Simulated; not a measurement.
# CH₅AlSSi: single points with varied inputs, part 2 of 2

Gaussian basis; the settings change from run to run.

### 7 LC-wPBE/cc-pVTZ

Options: atoms shaken by 0.15 Å.

in.yaml reads:

```yaml
crystal:
  periodic: [false, false, false]
  atoms:
    - {symbol: C, position_ang: [-0.887791, 0.904852, -0.797509]}
    - {symbol: Al, position_ang: [0.878456, 0.049736, -0.768050]}
    - {symbol: Si, position_ang: [0.242094, -1.161482, 1.058584]}
    - {symbol: S, position_ang: [-0.562023, 0.868078, 0.812625]}
    - {symbol: H, position_ang: [-1.673730, 0.138534, -1.521967]}
    - {symbol: H, position_ang: [-1.026897, 1.649707, -1.389681]}
    - {symbol: H, position_ang: [2.403258, 1.158501, -1.118343]}
    - {symbol: H, position_ang: [0.976424, -1.359653, 2.740266]}
    - {symbol: H, position_ang: [-0.900980, -2.261587, 0.956467]}
basis:
  gaussian: {orbitals: cc-pVTZ}
hamiltonian: {xc: {name: LC-wPBE}}
output: {forces: true}
```

Started as:

```sh
dft run in.yaml --threads 2 --pin off --events-out ev --progress --plain --max-ram 4352MiB
```

Output (excerpt; [...] marks lines left out):

```text
Functional definition: LC-wPBE
  name "LC-wPBE"
  cite "Vydrov & Scuseria, J. Chem. Phys. 125, 234109 (2006) doi:10.1063/1.2409292"
  cite "Heyd & Scuseria, J. Chem. Phys. 120, 7274 (2004) doi:10.1063/1.1668634"
  cite "Ernzerhof & Perdew, J. Chem. Phys. 109, 3313 (1998) doi:10.1063/1.476928"
  cite "Perdew, Burke & Ernzerhof, Phys. Rev. Lett. 77, 3865 (1996) doi:10.1103/PhysRevLett.77.3865"
  parent pbe
[...]
1280 factors; their error is unknown
431 factors; integrals over basis functions are off by at most 3.7e-5 eV
[...]
mean field -26417.65957699 eV, -970.8310829214 hartree, gradient 4.6e-5 eV, S^2 0.000000; 0 other end points of the search recorded, 0 dependent functions left out
[...]
reference -26417.65957699 eV, -970.8310829217 hartree; 27, 27 occupied and 175, 175 virtual orbitals, 1280 factors
Total energy: -26417.65957699 eV, -970.8310829217 hartree
Atom 0 at    -0.887791     0.904852    -0.797509 Å, force    -1.766530    -8.531511    -4.250924 eV/Å
Atom 1 at     0.878456     0.049736    -0.768050 Å, force     3.332806     2.163640    -1.609649 eV/Å
Atom 2 at     0.242094    -1.161482     1.058584 Å, force    -0.175503    -2.163027     2.734239 eV/Å
Atom 3 at    -0.562023     0.868078     0.812625 Å, force    -0.832811     0.983673     4.901229 eV/Å
Atom 4 at    -1.673730     0.138534    -1.521967 Å, force     1.712133     1.636414     3.257694 eV/Å
Atom 5 at    -1.026897     1.649707    -1.389681 Å, force    -0.178842     5.841652    -2.581117 eV/Å
Atom 6 at     2.403258     1.158501    -1.118343 Å, force    -1.845474    -1.625954     0.399025 eV/Å
Atom 7 at     0.976424    -1.359653     2.740266 Å, force    -1.262567     0.555908    -3.082255 eV/Å
Atom 8 at    -0.900980    -2.261587     0.956467 Å, force     1.016788     1.139205     0.231759 eV/Å
Dipole moment:    -0.167116    -0.296067    -0.187990 e Å
```

Wall time 7 s (2 threads of Intel Xeon Platinum 8259CL at 2.50GHz, shared host).

Largest force 9.694 eV/Å, dipole 1.87 D.

### 8 PBE0/def2-TZVP

This run has coordinates scaled by 1.05, finite nuclei.

in.yaml reads:

```yaml
crystal:
  periodic: [false, false, false]
  atoms:
    - {symbol: C, position_ang: [-0.804570, 0.785807, -0.996661]}
    - {symbol: Al, position_ang: [1.151889, 0.194742, -0.767389]}
    - {symbol: Si, position_ang: [0.317234, -1.207061, 1.114500]}
    - {symbol: S, position_ang: [-0.676914, 0.883258, 0.940620]}
    - {symbol: H, position_ang: [-1.639393, 0.073800, -1.311559]}
    - {symbol: H, position_ang: [-1.009819, 1.842555, -1.385968]}
    - {symbol: H, position_ang: [2.557424, 0.987813, -1.156110]}
    - {symbol: H, position_ang: [0.963443, -1.278337, 2.534365]}
    - {symbol: H, position_ang: [-0.766368, -2.331088, 1.010352]}
basis:
  gaussian: {orbitals: def2-TZVP, nuclear_model: gaussian}
hamiltonian: {xc: {name: PBE0}}
output: {forces: true}
```

The command is unchanged.

Output (excerpt; [...] marks lines left out):

```text
Functional definition: PBE0
  name "PBE0"
  cite "Adamo & Barone, J. Chem. Phys. 110, 6158 (1999) doi:10.1063/1.478522"
  cite "Perdew, Burke & Ernzerhof, Phys. Rev. Lett. 77, 3865 (1996) doi:10.1103/PhysRevLett.77.3865"
  parent pbe
[...]
1218 factors; their error is unknown
[...]
mean field -26417.71891301 eV, -970.8332634801 hartree, gradient 1.8e-5 eV, S^2 0.000000; 0 other end points of the search recorded, 0 dependent functions left out
[...]
reference -26417.71894773 eV, -970.8332647559 hartree; 27, 27 occupied and 145, 145 virtual orbitals, 1218 factors
Total energy: -26417.71894773 eV, -970.8332647559 hartree
Atom 0 at    -0.804570     0.785807    -0.996661 Å, force    -0.109973     0.100084     0.200532 eV/Å
Atom 1 at     1.151889     0.194742    -0.767389 Å, force    -0.863796     0.351225     0.453369 eV/Å
Atom 2 at     0.317234    -1.207061     1.114500 Å, force    -0.396681     0.562927     0.111085 eV/Å
Atom 3 at    -0.676914     0.883258     0.940620 Å, force     0.403721    -0.980154    -1.229012 eV/Å
Atom 4 at    -1.639393     0.073800    -1.311559 Å, force     1.170979     0.997839     0.530734 eV/Å
Atom 5 at    -1.009819     1.842555    -1.385968 Å, force     0.286061    -1.459685     0.650025 eV/Å
Atom 6 at     2.557424     0.987813    -1.156110 Å, force    -0.771494    -0.460617     0.218837 eV/Å
Atom 7 at     0.963443    -1.278337     2.534365 Å, force    -0.488261     0.067782    -1.022350 eV/Å
Atom 8 at    -0.766368    -2.331088     1.010352 Å, force     0.769443     0.820599     0.086781 eV/Å
Dipole moment:     0.068205    -0.184122    -0.275372 e Å
```

It took 6 s on 2 threads of Intel Xeon Platinum 8259CL at 2.50GHz, shared host.

Largest force 1.627 eV/Å, dipole 1.62 D.

### 9 SPW92/def2-mTZVP

Set apart from the defaults: a point charge of 2.00 e beside it.

in.yaml reads:

```yaml
crystal:
  periodic: [false, false, false]
  atoms:
    - {symbol: C, position_ang: [-0.766257, 0.748388, -0.949201]}
    - {symbol: Al, position_ang: [1.097038, 0.185469, -0.730846]}
    - {symbol: Si, position_ang: [0.302127, -1.149582, 1.061428]}
    - {symbol: S, position_ang: [-0.644680, 0.841198, 0.895828]}
    - {symbol: H, position_ang: [-1.561327, 0.070285, -1.249104]}
    - {symbol: H, position_ang: [-0.961732, 1.754815, -1.319969]}
    - {symbol: H, position_ang: [2.435642, 0.940774, -1.101058]}
    - {symbol: H, position_ang: [0.917565, -1.217464, 2.413681]}
    - {symbol: H, position_ang: [-0.729875, -2.220084, 0.962240]}
basis:
  gaussian: {orbitals: def2-mTZVP, point_charges: [{charge: 2.00, position_ang: [6.067, 0.934, 0.061]}]}
hamiltonian: {xc: {name: SPW92}}
```

The command is unchanged.

Output:

```text
Functional definition: SPW92
  name "SPW92"
  cite "Dirac, Proc. Camb. Phil. Soc. 26, 376 (1930) doi:10.1017/S0305004100016108"
  cite "Slater, Phys. Rev. 81, 385 (1951) doi:10.1103/PhysRev.81.385"
  cite "Perdew & Wang, Phys. Rev. B 45, 13244 (1992) doi:10.1103/PhysRevB.45.13244"
  exchange = slater_x
  correlation = pw_c
1075 factors; their error is unknown
mean field evaluation 1: about -26311.5389 eV, gradient 6.4e1 eV
mean field evaluation 2: about -26281.3066 eV, gradient 1.0e2 eV
mean field evaluation 4: about -26320.9608 eV, gradient 1.1e1 eV
mean field evaluation 8: about -26321.4069 eV, gradient 1.6e-1 eV
mean field evaluation 16: about -26321.3664 eV, gradient 2.2e-4 eV
mean field -26321.36641273 eV, -967.2923744050 hartree, gradient 3.2e-5 eV, S^2 0.000000; 0 other end points of the search recorded, 0 dependent functions left out
reference -26321.36645543 eV, -967.2923759741 hartree; 27, 27 occupied and 73, 73 virtual orbitals, 1075 factors
Total energy: -26321.36645543 eV, -967.2923759741 hartree
```

It took 1.1 s on 2 threads of Intel Xeon Platinum 8259CL at 2.50GHz, shared host.

### 10 PBEsol/def2-mTZVPP

Options: multiplicity 3.

Changes to in.yaml since step 9:

```diff
@@ -13,3 +13,5 @@
 basis:
-  gaussian: {orbitals: def2-mTZVP, point_charges: [{charge: 2.00, position_ang: [6.067, 0.934, 0.061]}]}
-hamiltonian: {xc: {name: SPW92}}
+  gaussian: {orbitals: def2-mTZVPP}
+magnetization: {spin_polarized: true, initial_magnetization: 2}
+hamiltonian: {xc: {name: PBEsol}}
+output: {forces: true}
```

Launched as before.

Output (excerpt; [...] marks lines left out):

```text
Functional definition: PBEsol
  name "PBEsol"
  cite "Perdew et al., Phys. Rev. Lett. 100, 136406 (2008) doi:10.1103/PhysRevLett.100.136406"
  cite "Perdew, Burke & Ernzerhof, Phys. Rev. Lett. 77, 3865 (1996) doi:10.1103/PhysRevLett.77.3865"
  parent pbesol
[...]
1197 factors; their error is unknown
[...]
mean field -26361.49597384 eV, -968.7671085748 hartree, gradient 1.1e-5 eV, S^2 2.002820; 8 other end points of the search recorded, 0 dependent functions left out
[...]
reference -26361.49602242 eV, -968.7671103600 hartree; 28, 26 occupied and 92, 94 virtual orbitals, 1197 factors
Total energy: -26361.49602242 eV, -968.7671103600 hartree
Atom 0 at    -0.766257     0.748388    -0.949201 Å, force    -0.360192     1.473369     0.940540 eV/Å
Atom 1 at     1.097038     0.185469    -0.730846 Å, force     1.167621    -0.917424    -2.423903 eV/Å
Atom 2 at     0.302127    -1.149582     1.061428 Å, force     0.308249    -0.085671     1.535922 eV/Å
Atom 3 at    -0.644680     0.841198     0.895828 Å, force    -0.802825    -0.296946    -0.006928 eV/Å
Atom 4 at    -1.561327     0.070285    -1.249104 Å, force    -0.047332    -0.543185    -0.291129 eV/Å
Atom 5 at    -0.961732     1.754815    -1.319969 Å, force    -0.182275     0.404783    -0.003045 eV/Å
Atom 6 at     2.435642     0.940774    -1.101058 Å, force     0.139601     0.099515     0.200121 eV/Å
Atom 7 at     0.917565    -1.217464     2.413681 Å, force    -0.234279     0.094613     0.418718 eV/Å
Atom 8 at    -0.729875    -2.220084     0.962240 Å, force     0.011432    -0.229053    -0.370296 eV/Å
Dipole moment:    -0.425247     0.000764     0.298496 e Å
```

It took 11 s on 2 threads of Intel Xeon Platinum 8259CL at 2.50GHz, shared host.

Largest force 2.843 eV/Å, dipole 2.50 D, ⟨S²⟩ 2.003.

### 11 The runs in one table

```
             level  charge  multiplicity               geometry  functions  energy (eV)   time
  MP2/ANO-RCC-VTZP       0             1                 shaken        202   -26445.796   43 s
PBEsol/aug-cc-pVTZ       0             1  relaxed, point charge        311   -26366.078   12 s
   r2SCAN/def2-SVP       0             1                relaxed         93   -26416.927   10 s
   B3LYP/6-31++G**       0             3                relaxed        118   -26425.397   13 s
 wB97/ANO-RCC-VTZP       0             1                relaxed        202   -26488.119   24 s
   LC-wPBE/cc-pVTZ       0             1                 shaken        202   -26417.660    7 s
    PBE0/def2-TZVP       0             1                 scaled        172   -26417.719    6 s
  SPW92/def2-mTZVP       0             1  relaxed, point charge        100   -26321.366  1.1 s
PBEsol/def2-mTZVPP       0             3                relaxed        120   -26361.496   11 s
```

### 12 Results

This closing draws on all 2 parts.

```
                                         quantity                    value
                                             runs                        9
                                         quickest  SPW92/def2-mTZVP, 1.1 s
                                          slowest   MP2/ANO-RCC-VTZP, 43 s
spread of total energies, same state and geometry                  71.2 eV
```

In words: MP2/ANO-RCC-VTZP took 37 times as long as SPW92/def2-mTZVP. The jobs differ in tasks and options as well as level. Some of these runs are scalar-relativistic and others not, which shifts the totals of all-electron atoms past neon by eV; core potentials, where a basis has them, take the core out of the total altogether.
